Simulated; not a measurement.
# ZnIr: a relaxation

The task: find the equilibrium cell of ZnIr.

Method: DFT LDA, scalar-relativistic, plane waves, PAW.

1 further run of the same task is left out (set aside as unsound or not needed).

## 1. The structure to begin with

Symmetry: P-6m2, No. 187, hexagonal system. Conventional cell: a = 2.777 Å, b = 2.777 Å, c = 4.164 Å, α = 90.00°, β = 90.00°, γ = 120.00°. Zn (site symmetry -6m2) is surrounded by 6 Ir at 2.63 Å and 6 Zn at 2.78 Å. Around Ir (site symmetry -6m2) lie 6 Zn at 2.63 Å and 6 Ir at 2.78 Å.

Structure file:

```cif
data_structure
_symmetry_space_group_name_H-M 'P-6m2'
_symmetry_Int_Tables_number 187
_cell_length_a 2.7772
_cell_length_b 2.7772
_cell_length_c 4.1639
_cell_angle_alpha 90.000
_cell_angle_beta 90.000
_cell_angle_gamma 120.000
_cell_volume 27.81
loop_
_atom_site_label
_atom_site_type_symbol
_atom_site_symmetry_multiplicity
_atom_site_Wyckoff_symbol
_atom_site_fract_x
_atom_site_fract_y
_atom_site_fract_z
_atom_site_occupancy
Zn1 Zn 1 f 0.66667 0.33333 0.50000 1
Ir1 Ir 1 a 0.00000 0.00000 0.00000 1
```

Source of the structure: the Materials Project (structure only).

## 2. Probe: one point at the start

Contents of input.yaml:

```yaml
crystal:
  lattice:
    - [2.7771790596, 0.0, 0.0]
    - [-1.3885895298, 2.4051076165, 0.0]
    - [0.0, 0.0, 4.16386207]
  atoms:
    - { symbol: Zn, position: [0.66666667, 0.33333333, 0.5] }
    - { symbol: Ir, position: [0.0, 0.0, 0.0] }
basis:
  ecutwfc: 420
kpoints:
  mp_grid: { grid: [9, 9, 4] }
hamiltonian:
  xc: lda
scf:
  occupations: { method: gaussian, width: 0.1 }
output:
  forces: true
  stress: true
  eigenvalues: true
```

The program printed:

```text
[... 31 lines left out ...]
SCF 1 converged in 6 iterations: F = -14909.980120 eV  dr2 = 2.65e-8
SCF converged after 6 iterations
Free energy (F): -14909.980120 eV
Harris-Foulkes:  -14909.980120 eV  (|F-HF|=1.89e-8)
Internal energy: -14909.971579 eV  (E = F + TS)
E sigma→0 (E₀):  -14909.975850 eV
Entropy (-TS):   -0.008541 eV (-4.270 meV/atom)
Fermi energy:    18.167541 eV
--- Per-component energies (eV) ---
  E_band       = -54.779455
  E_kinetic    = 756.394976
  E_local      = -2626.161606  (includes V_loc(G=0)·N_el)
  E_nonlocal   = 694.552828
  E_hartree    = 1053.819026
  E_xc         = -403.017066
  E_vxc        = -354.730277  (∫ρ·V_xc dr)
  E_paw        = -10707.290405  (= ΣΔE_a)
  E_vpaw       = -632.470715  (= ΣTr[D̂ρ^β])
  E_aug_tail   = -0.000331  (compensation charges beyond the density's cutoff)
  E_ewald      = -3680.237745
  E_core_change = 1.968743  (= ΣΔE_core)
  E_smearing   = -0.008541  (= −TS)
  E_closure    = 0.000000  (closes the sum)
  Σ components = -14909.980120   (vs F -14909.980120, Δ=0.00e0)
--- Forces (eV/Å), atoms counted from 1 ---
  atom   1  Zn     0.00000000     0.00000000     0.00000000
  atom   2  Ir     0.00000000    -0.00000000     0.00000000
  max |Σ_I F_I| component: 0.00e0 eV/Å
--- Stress (GPa, compression-positive) ---
      -10.113582       0.000000       0.000000
        0.000000     -10.113582       0.000000
        0.000000       0.000000      -8.001318
  P = ⅓ Tr σ = -9.4095 GPa (-94.095 kbar)
--- Band table (eV; the first three rows and the last of 36) ---
  k-point 0: bands = ["-73.7310", "-30.4143", "-30.4143", "-30.3290", "7.7598", "10.4108", "11.1952", "11.1952", "11.5192", "11.5192", "13.3025", "15.5545", "15.5545", "17.6132", "18.1799", "18.1799", "23.7851", "32.7507", "34.7819"]
  k-point 1: bands = ["-73.7310", "-30.4143", "-30.4143", "-30.3310", "8.4211", "10.4632", "11.1698", "11.1698", "11.5079", "11.5079", "12.7121", "15.6366", "15.6366", "15.9364", "18.1395", "18.1395", "26.6885", "32.7479", "34.6518"]
  k-point 2: bands = ["-73.7310", "-30.4143", "-30.4143", "-30.3331", "9.9677", "10.0293", "11.1514", "11.1514", "11.4888", "11.4888", "11.5248", "15.0054", "15.7260", "15.7260", "18.0924", "18.0924", "29.9526", "32.6574", "34.2930"]
  k-point 35: bands = ["-73.6947", "-30.7528", "-30.7497", "-30.2566", "10.8696", "11.0857", "11.1069", "11.1724", "11.2020", "14.3464", "14.3799", "14.6702", "15.3628", "17.4363", "19.6903", "23.3867", "23.7007", "24.1997", "24.5734"]
```

It took 2.4 s on 1 thread of an x86-64 CPU, shared host; peak memory 0.36 GiB.

Read-out: pressure -9.4 GPa, largest force 0.00 eV/Å, gap on this mesh none (metal). With stress or forces this large, a rough relaxation on a coarse mesh goes ahead of the careful one.

## 3. A loose first relaxation

input.yaml: that of step 2 with these lines changed.

```diff
@@ -11,3 +11,3 @@
 kpoints:
-  mp_grid: { grid: [9, 9, 4] }
+  mp_grid: { grid: [9, 9, 6] }
 hamiltonian:
@@ -20 +20,6 @@
   eigenvalues: true
+relax:
+  adjacent_minimum: "off"
+  f_tol: 0.05
+  max_steps: 80
+  cell: { stress_tol: 0.5 }
```

The program printed:

```text
Warning: RAYON_NUM_THREADS=1 ignored (pool sized by the plan → 1); use --threads N
Engine: dft, x86_64-unknown-linux-gnu
Pseudopotentials: kind: paw
Pseudopotential: Zn, paw, valence charge 12, recommended cutoff 420 eV (normal), Zn.paw
Pseudopotential: Ir, paw, valence charge 17, recommended cutoff 420 eV (normal), Ir.paw
Functional definition: SPW92
  exchange = slater_x
  correlation = pw_c
Crystal: 2 atoms, lattice volume = 27.812 Å³
Basis set: ecut = 420 eV, 565 PW (Γ)
Bands: 19, of which v1, the nominal top of the filled ones, is band 15 counted from 1 (14 counted from 0)
Symmetry: 12 space group operations
Space group: P-6m2 (ITA 187), of the structure as read, at distance tolerance 3.0e-5 Å
k-points: 48 of 486 (time reversal used)
Non-local potential: Zn, projectors of the file, l = 0: 2, l = 1: 2, l = 2: 3, l = 3: 1
Non-local potential: Ir, projectors of the file, l = 0: 3, l = 1: 2, l = 2: 2, l = 3: 1
PAW form: soft (Blöchl's): semilocal exchange-correlation on the pseudo side does not see the compensation charge
PAW frozen core: Zn, regenerated for the run's functional, and the local potential with it (the file was generated under x = pbe(κ = 0.804, μ = 0.2195149727645171), c = pbe(β = 0.06672455060314922))
PAW frozen core: Ir, regenerated for the run's functional, and the local potential with it (the file was generated under x = pbe(κ = 0.804, μ = 0.2195149727645171), c = pbe(β = 0.06672455060314922))
PAW one-centre angular grid: Zn, 590 points (default); XC on 64 Gauss nodes
PAW one-centre angular grid: Ir, 590 points (default); XC on 64 Gauss nodes
Initial density: superposition of atomic densities (neutral atoms: chi_scale 0, normalization atom), corrected by the library's trained network
Initial wavefunctions: pseudopotential atomic-orbital guess
Functional: x = slater, c = lda
SCF iter   1: F=—  HF=-14909.953768 eV  |F-HF|=—  |Δ(HF+E_count)|=         —  Δρ=6.52e-3  dr2=9.54e-3  ethr=1.77e-3  ⟨swp⟩=5.0  Hψ=3905  notcnv=0
preconditioner: auto → none  [metal: Δε(μ)=0.050 eV  Ē_g=11.599 eV  σ=0.100 eV  W_gap=0.27  n_scr=8 (ndim 8)  ℏωp=32.3 eV  f_vac=0.000  D(μ)=1.92/eV (n_scr^D=22)  sad-step TF]
SCF iter   2: F=—  HF=-14909.953571 eV  |F-HF|=—  |Δ(HF+E_count)|=   1.96e-4  Δρ=3.83e-3  dr2=6.41e-3  ethr=3.29e-5  ⟨swp⟩=2.3  Hψ=1598  notcnv=0
SCF iter   3: F=—  HF=-14909.952332 eV  |F-HF|=—  |Δ(HF+E_count)|=   1.24e-3  Δρ=1.47e-3  dr2=2.47e-4  ethr=2.21e-5  ⟨swp⟩=2.0  Hψ=1053  notcnv=0
SCF iter   4: F=—  HF=-14909.952269 eV  |F-HF|=—  |Δ(HF+E_count)|=   6.27e-5  Δρ=3.02e-4  dr2=1.09e-5  ethr=8.50e-7  ⟨swp⟩=2.3  Hψ=1412  notcnv=0
SCF iter   5: F=—  HF=-14909.952267 eV  |F-HF|=—  |Δ(HF+E_count)|=   1.63e-6  Δρ=7.09e-5  dr2=5.60e-7  ethr=3.77e-8  ⟨swp⟩=2.4  Hψ=1572  notcnv=0
SCF iter   6: F=-14909.952267 eV  HF=-14909.952267 eV  |F-HF|=2.48e-9  |Δ(HF+E_count)|=   8.34e-8  Δρ=8.96e-6  dr2=8.93e-9  ethr=3.45e-10  ⟨swp⟩=5.8  Hψ=3909  notcnv=0
SCF 1 converged in 6 iterations: F = -14909.952267 eV  dr2 = 8.93e-9
relax step   1: F+E_penalty+E_count = -14909.95226747 eV  Δ(F+E_penalty+E_count) = +0.000e0 eV  max|allowed force component| = 7.401e-17 eV/Å  Δτ_max = 0.0000 Å  P = -9.032 GPa  Ω = 27.812 Å³  (6 SCF iters, dr2 threshold 1.00e-7 eV, accepted)
Crystal: 2 atoms, lattice volume = 26.091 Å³
Basis set: ecut = 420 eV, 523 PW (Γ)
Initial density: handed on by an earlier stage of this run
Initial wavefunctions: those handed on with the density
iter 1 solved again at ethr=1.09e-5 eV; its pass at ethr=3.10e-3 eV (dr2=3.15e-3 eV) is discarded
SCF iter   1: F=—  HF=-14909.970604 eV  |F-HF|=—  |Δ(HF+E_count)|=         —  Δρ=4.69e-3  dr2=3.21e-3  ethr=1.09e-5  ⟨swp⟩=1.5  Hψ=5150  notcnv=0
preconditioner: auto → none  [metal: Δε(μ)=0.063 eV  Ē_g=12.166 eV  σ=0.100 eV  W_gap=0.33  n_scr=8 (ndim 8)  ℏωp=33.3 eV  f_vac=0.000  D(μ)=1.76/eV (n_scr^D=22)]
SCF iter   2: F=—  HF=-14909.969677 eV  |F-HF|=—  |Δ(HF+E_count)|=   9.26e-4  Δρ=1.12e-3  dr2=1.25e-4  ethr=1.09e-5  ⟨swp⟩=2.0  Hψ=1176  notcnv=0
SCF iter   3: F=—  HF=-14909.969581 eV  |F-HF|=—  |Δ(HF+E_count)|=   9.60e-5  Δρ=6.85e-4  dr2=5.60e-5  ethr=4.30e-7  ⟨swp⟩=2.1  Hψ=1405  notcnv=0
SCF iter   4: F=—  HF=-14909.969568 eV  |F-HF|=—  |Δ(HF+E_count)|=   1.34e-5  Δρ=1.07e-4  dr2=1.10e-6  ethr=1.93e-7  ⟨swp⟩=2.0  Hψ=1163  notcnv=0
iter 5 did not close the SCF: its close was put off for the readings that it lacked (scf_convergence_deferred on its scf_iter line)
SCF iter   5: F=-14909.969569 eV  HF=-14909.969569 eV  |F-HF|=4.09e-8  |Δ(HF+E_count)|=   5.82e-7  Δρ=3.11e-5  dr2=1.07e-7  ethr=3.81e-9  ⟨swp⟩=2.5  Hψ=1608  notcnv=0
SCF iter   6: F=-14909.969569 eV  HF=-14909.969569 eV  |F-HF|=6.09e-9  |Δ(HF+E_count)|=   7.65e-8  Δρ=7.76e-6  dr2=1.12e-8  ethr=3.69e-10  ⟨swp⟩=2.6  Hψ=3564  notcnv=0
SCF 2 converged in 6 iterations: F = -14909.969569 eV  dr2 = 1.12e-8
relax step   2: F+E_penalty+E_count = -14909.96956868 eV  Δ(F+E_penalty+E_count) = -1.730e-2 eV  max|allowed force component| = 1.758e-16 eV/Å  Δτ_max = 0.0000 Å  P = +6.775 GPa  Ω = 26.091 Å³  energy of the carried Pulay correction = +8.243e-4 eV  (6 SCF iters, dr2 threshold 2.00e-7 eV, accepted)
Crystal: 2 atoms, lattice volume = 26.805 Å³
iter 1 solved again at ethr=2.14e-6 eV; its pass at ethr=3.10e-3 eV (dr2=6.19e-4 eV) is discarded
SCF iter   1: F=—  HF=-14909.984951 eV  |F-HF|=—  |Δ(HF+E_count)|=         —  Δρ=2.10e-3  dr2=5.90e-4  ethr=2.14e-6  ⟨swp⟩=2.6  Hψ=5596  notcnv=0
preconditioner: auto → none  [metal: Δε(μ)=0.052 eV  Ē_g=12.003 eV  σ=0.100 eV  W_gap=0.27  n_scr=8 (ndim 8)  ℏωp=32.9 eV  f_vac=0.000  D(μ)=1.60/eV (n_scr^D=22)]
SCF iter   2: F=—  HF=-14909.984788 eV  |F-HF|=—  |Δ(HF+E_count)|=   1.63e-4  Δρ=5.97e-4  dr2=2.89e-5  ethr=2.03e-6  ⟨swp⟩=2.0  Hψ=1165  notcnv=0
SCF iter   3: F=—  HF=-14909.984770 eV  |F-HF|=—  |Δ(HF+E_count)|=   1.81e-5  Δρ=3.27e-4  dr2=1.20e-5  ethr=9.96e-8  ⟨swp⟩=2.0  Hψ=1388  notcnv=0
SCF iter   4: F=—  HF=-14909.984768 eV  |F-HF|=—  |Δ(HF+E_count)|=   2.62e-6  Δρ=4.97e-5  dr2=2.31e-7  ethr=4.12e-8  ⟨swp⟩=2.0  Hψ=1161  notcnv=0
iter 5 did not close the SCF: its close was put off for the readings that it lacked (scf_convergence_deferred on its scf_iter line)
SCF iter   5: F=-14909.984768 eV  HF=-14909.984768 eV  |F-HF|=3.36e-9  |Δ(HF+E_count)|=   1.19e-7  Δρ=1.37e-5  dr2=2.19e-8  ethr=7.98e-10  ⟨swp⟩=2.5  Hψ=1616  notcnv=0
SCF iter   6: F=-14909.984768 eV  HF=-14909.984768 eV  |F-HF|=4.04e-10  |Δ(HF+E_count)|=   8.53e-9  Δρ=1.82e-6  dr2=6.59e-10  ethr=7.54e-11  ⟨swp⟩=1.9  Hψ=2858  notcnv=0
SCF 3 converged in 6 iterations: F = -14909.984768 eV  dr2 = 6.59e-10
relax step   3: F+E_penalty+E_count = -14909.98476793 eV  Δ(F+E_penalty+E_count) = -1.520e-2 eV  max|allowed force component| = 1.110e-16 eV/Å  Δτ_max = 0.0000 Å  P = -0.533 GPa  Ω = 26.805 Å³  energy of the carried Pulay correction = +4.692e-4 eV  (6 SCF iters, dr2 threshold 2.00e-7 eV, accepted)
Crystal: 2 atoms, lattice volume = 26.761 Å³
iter 1 solved again at ethr=3.81e-8 eV; its pass at ethr=3.10e-3 eV (dr2=1.10e-5 eV) is discarded
SCF iter   1: F=—  HF=-14909.985139 eV  |F-HF|=—  |Δ(HF+E_count)|=         —  Δρ=2.47e-4  dr2=7.11e-6  ethr=3.81e-8  ⟨swp⟩=3.1  Hψ=5257  notcnv=0
preconditioner: auto → none  [metal: Δε(μ)=0.052 eV  Ē_g=12.002 eV  σ=0.100 eV  W_gap=0.27  n_scr=8 (ndim 8)  ℏωp=32.9 eV  f_vac=0.000  D(μ)=1.52/eV (n_scr^D=22)]
SCF iter   2: F=—  HF=-14909.985137 eV  |F-HF|=—  |Δ(HF+E_count)|=   2.26e-6  Δρ=9.19e-5  dr2=6.17e-7  ethr=2.45e-8  ⟨swp⟩=2.6  Hψ=1409  notcnv=0
iter 3 did not close the SCF: its close was put off for the readings that it lacked (scf_convergence_deferred on its scf_iter line)
SCF iter   3: F=-14909.985136 eV  HF=-14909.985137 eV  |F-HF|=2.11e-7  |Δ(HF+E_count)|=   2.55e-7  Δρ=3.76e-5  dr2=1.58e-7  ethr=2.13e-9  ⟨swp⟩=2.0  Hψ=1300  notcnv=0
iter 4 did not close the SCF: its close was put off for the readings that it lacked (scf_convergence_deferred on its scf_iter line)
SCF iter   4: F=-14909.985137 eV  HF=-14909.985137 eV  |F-HF|=6.09e-10  |Δ(HF+E_count)|=   5.90e-8  Δρ=7.42e-6  dr2=3.68e-9  ethr=5.46e-10  ⟨swp⟩=2.0  Hψ=1286  notcnv=0
iter 5 did not close the SCF: its close was put off for the readings that it lacked (scf_convergence_deferred on its scf_iter line)
SCF iter   5: F=-14909.985137 eV  HF=-14909.985137 eV  |F-HF|=4.91e-11  |Δ(HF+E_count)|=   1.19e-9  Δρ=1.67e-6  dr2=2.65e-10  ethr=1.27e-11  ⟨swp⟩=2.2  Hψ=1298  notcnv=0
SCF iter   6: F=-14909.985137 eV  HF=-14909.985137 eV  |F-HF|=1.64e-11  |Δ(HF+E_count)|=  1.13e-10  Δρ=2.93e-7  dr2=2.21e-11  ethr=1.00e-12  ⟨swp⟩=1.1  Hψ=2683  notcnv=0
SCF 4 converged in 6 iterations: F = -14909.985137 eV  dr2 = 2.21e-11
relax step   4: F+E_penalty+E_count = -14909.98513651 eV  Δ(F+E_penalty+E_count) = -3.686e-4 eV  max|allowed force component| = 1.989e-16 eV/Å  Δτ_max = 0.0000 Å  P = -0.114 GPa  Ω = 26.761 Å³  energy of the carried Pulay correction = +4.875e-4 eV  (6 SCF iters, dr2 threshold 2.00e-7 eV, accepted)
Initial wavefunctions: pseudopotential atomic-orbital guess (no wavefunctions were taken with the density)
iter 1 solved again at ethr=5.97e-8 eV; its pass at ethr=3.10e-3 eV (dr2=1.73e-5 eV) is discarded
SCF iter   1: F=—  HF=-14909.984643 eV  |F-HF|=—  |Δ(HF+E_count)|=         —  Δρ=7.71e-5  dr2=3.05e-7  ethr=5.97e-8  ⟨swp⟩=3.0  Hψ=6442  notcnv=0
preconditioner: auto → none  [metal: Δε(μ)=0.052 eV  Ē_g=12.003 eV  σ=0.100 eV  W_gap=0.27  n_scr=8 (ndim 8)  ℏωp=32.9 eV  f_vac=0.000  D(μ)=1.52/eV (n_scr^D=22)]
SCF iter   2: F=—  HF=-14909.984645 eV  |F-HF|=—  |Δ(HF+E_count)|=   1.10e-6  Δρ=4.61e-5  dr2=1.65e-7  ethr=1.05e-9  ⟨swp⟩=2.4  Hψ=1633  notcnv=0
SCF iter   3: F=—  HF=-14909.984645 eV  |F-HF|=—  |Δ(HF+E_count)|=   1.43e-8  Δρ=1.42e-5  dr2=2.88e-8  ethr=5.70e-10  ⟨swp⟩=2.1  Hψ=1273  notcnv=0
iter 4 did not close the SCF: its close was put off for the readings that it lacked (scf_convergence_deferred on its scf_iter line)
SCF iter   4: F=-14909.984645 eV  HF=-14909.984645 eV  |F-HF|=4.73e-11  |Δ(HF+E_count)|=   2.22e-8  Δρ=1.72e-6  dr2=1.81e-10  ethr=9.94e-11  ⟨swp⟩=2.0  Hψ=1356  notcnv=0
iter 5 did not close the SCF: its close was put off for the readings that it lacked (scf_convergence_deferred on its scf_iter line)
SCF iter   5: F=-14909.984645 eV  HF=-14909.984645 eV  |F-HF|=1.82e-12  |Δ(HF+E_count)|=  9.64e-11  Δρ=5.31e-7  dr2=1.87e-11  ethr=1.00e-12  ⟨swp⟩=1.2  Hψ=949  notcnv=0
SCF iter   6: F=-14909.984645 eV  HF=-14909.984645 eV  |F-HF|=5.46e-12  |Δ(HF+E_count)|=  3.64e-12  Δρ=4.70e-8  dr2=6.37e-13  ethr=1.00e-12  ⟨swp⟩=2.0  Hψ=2408  notcnv=0
SCF 5 converged in 6 iterations: F = -14909.984645 eV  dr2 = 6.37e-13
relax step   5: F+E_penalty+E_count = -14909.98464456 eV  Δ(F+E_penalty+E_count) = +4.920e-4 eV  max|allowed force component| = 1.804e-16 eV/Å  Δτ_max = 0.0000 Å  P = -0.105 GPa  Ω = 26.761 Å³  stress off target by 4.14e-1 GPa  SCF on the basis re-selected at this cell (its energy is not comparable with the rows above)  (6 SCF iters)
basis re-selected at this cell: Δ(F+E_penalty+E_count) = +4.920e-4 eV, ΔP = +0.009 GPa vs the last step (what re-selecting the basis moved, of the pressure what is left beyond the Pulay correction that the steps carried, after the strain that the cell walked since its last selection, with what the two solves' SCF thresholds leave and, on support functions, any second-order correction that the steps lacked; it is no measure of the basis error at this ecutwfc). This SCF's stress stands 4.14e-1 GPa from its target on what of the cell is left free (relax.cell.stress_tol is 5.00e-1 GPa) and its largest allowed force component is 1.80e-16 eV/Å (relax.f_tol is 5.00e-2 eV/Å): within both
SCF converged after 6 iterations
Free energy (F): -14909.984645 eV
Harris-Foulkes:  -14909.984645 eV  (|F-HF|=5.46e-12)
Internal energy: -14909.977046 eV  (E = F + TS)
E sigma→0 (E₀):  -14909.980845 eV
Entropy (-TS):   -0.007599 eV (-3.799 meV/atom)
Fermi energy:    19.210912 eV
--- Per-component energies (eV) ---
  E_band       = -30.707289
  E_kinetic    = 758.724205
  E_local      = -2556.705040  (includes V_loc(G=0)·N_el)
  E_nonlocal   = 694.468528
  E_hartree    = 1030.440544
  E_xc         = -404.131731
  E_vxc        = -356.150911  (∫ρ·V_xc dr)
  E_paw        = -10707.043687  (= ΣΔE_a)
  E_vpaw       = -631.924864  (= ΣTr[D̂ρ^β])
  E_aug_tail   = -0.000294  (compensation charges beyond the density's cutoff)
  E_ewald      = -3727.698314
  E_core_change = 1.968743  (= ΣΔE_core)
  E_smearing   = -0.007599  (= −TS)
  E_closure    = 0.000000  (closes the sum)
  Σ components = -14909.984645   (vs F -14909.984645, Δ=0.00e0)
--- Forces (eV/Å), atoms counted from 1 ---
  atom   1  Zn     0.00000000     0.00000000     0.00000000
  atom   2  Ir     0.00000000    -0.00000000    -0.00000000
  max |Σ_I F_I| component: 8.33e-17 eV/Å
--- Stress (GPa, compression-positive) ---
        0.049209      -0.000000      -0.000000
       -0.000000       0.049209      -0.000000
       -0.000000      -0.000000      -0.414377
  P = ⅓ Tr σ = -0.1053 GPa (-1.053 kbar)
--- Band table (eV; the first three rows and the last of 48) ---
  k-point 0: bands = ["-72.7788", "-29.4382", "-29.4336", "-29.4336", "8.3422", "11.0903", "11.9536", "11.9536", "12.2890", "12.2890", "14.1195", "16.4308", "16.4308", "18.5397", "19.1459", "19.1459", "25.1547", "33.7194", "36.0063"]
  k-point 1: bands = ["-72.7788", "-29.4396", "-29.4336", "-29.4336", "8.6567", "11.1266", "11.9371", "11.9371", "12.2841", "12.2841", "13.8667", "16.4772", "16.4772", "17.5435", "19.1247", "19.1247", "26.6739", "33.7061", "35.9810"]
  k-point 2: bands = ["-72.7788", "-29.4423", "-29.4335", "-29.4335", "9.5411", "11.1510", "11.9114", "11.9114", "12.2660", "12.2660", "13.0270", "16.2450", "16.5767", "16.5767", "19.0761", "19.0761", "29.5285", "33.7148", "35.6481"]
  k-point 47: bands = ["-72.7367", "-29.8126", "-29.8089", "-29.3567", "11.5928", "11.8305", "11.8348", "11.9119", "11.9536", "15.1080", "15.1206", "15.4955", "16.2390", "18.3678", "20.5466", "24.4778", "24.8927", "25.5069", "25.7627"]
--- Relaxed structure (4 steps of the walk, 4 accepted, 1 SCFs on fresh bases) ---
  F+E_penalty+E_count = -14909.98464456 eV   max|allowed force component| = 1.804e-16 eV/Å   (the final SCF, on the basis selected at the relaxed cell)
  cell:  # Å, volume = 26.7613 Å³
    - [2.7489837627437703, 3.0599538721731393e-33, 0.0]
    - [-1.3744918813718852, 2.380689773127039, 0.0]
    - [0.0, 0.0, 4.08914673581071]
  atoms:
    - { symbol: Zn, position: [0.6666666666666665, 0.3333333333333332, 0.49999999999999994] }
    - { symbol: Ir, position: [1.850371700815423e-17, -1.850371700815422e-17, 0.0] }
```

Run time: 11 s. Hardware: 1 thread of an x86-64 CPU, shared host; peak memory 0.39 GiB.

Relaxation path:

```csv
step,energy from step 1 (eV/cell),largest force component (eV/Å),pressure (GPa),volume (Å³)
1,0.0000,0.0000,-9.03,27.81
2,-0.0173,0.0000,6.77,26.09
3,-0.0325,0.0000,-0.53,26.81
4,-0.0329,0.0000,-0.11,26.76
5,-0.0324,0.0000,-0.11,26.76
```

Step 1 is the start. Step 5 repeats the geometry before it on a plane-wave basis chosen anew for that cell, so its energy need not be comparable with the rows above.

|  | before | after | change |
| --- | --- | --- | --- |
| a (Å) | 2.777 | 2.749 | -1.0 % |
| b (Å) | 2.777 | 2.749 | -1.0 % |
| c (Å) | 4.164 | 4.089 | -1.8 % |
| volume (Å³/atom) | 13.91 | 13.38 | -3.8 % |
| shortest distance (Å) | 2.628 | 2.588 | -1.5 % |
| space group (0.01 Å) | P-6m2 | P-6m2 | same |

Forces and stress were held to the start's 12 operations: a distortion of lower symmetry was not tested.

(Part 1 of 2 ends here.)
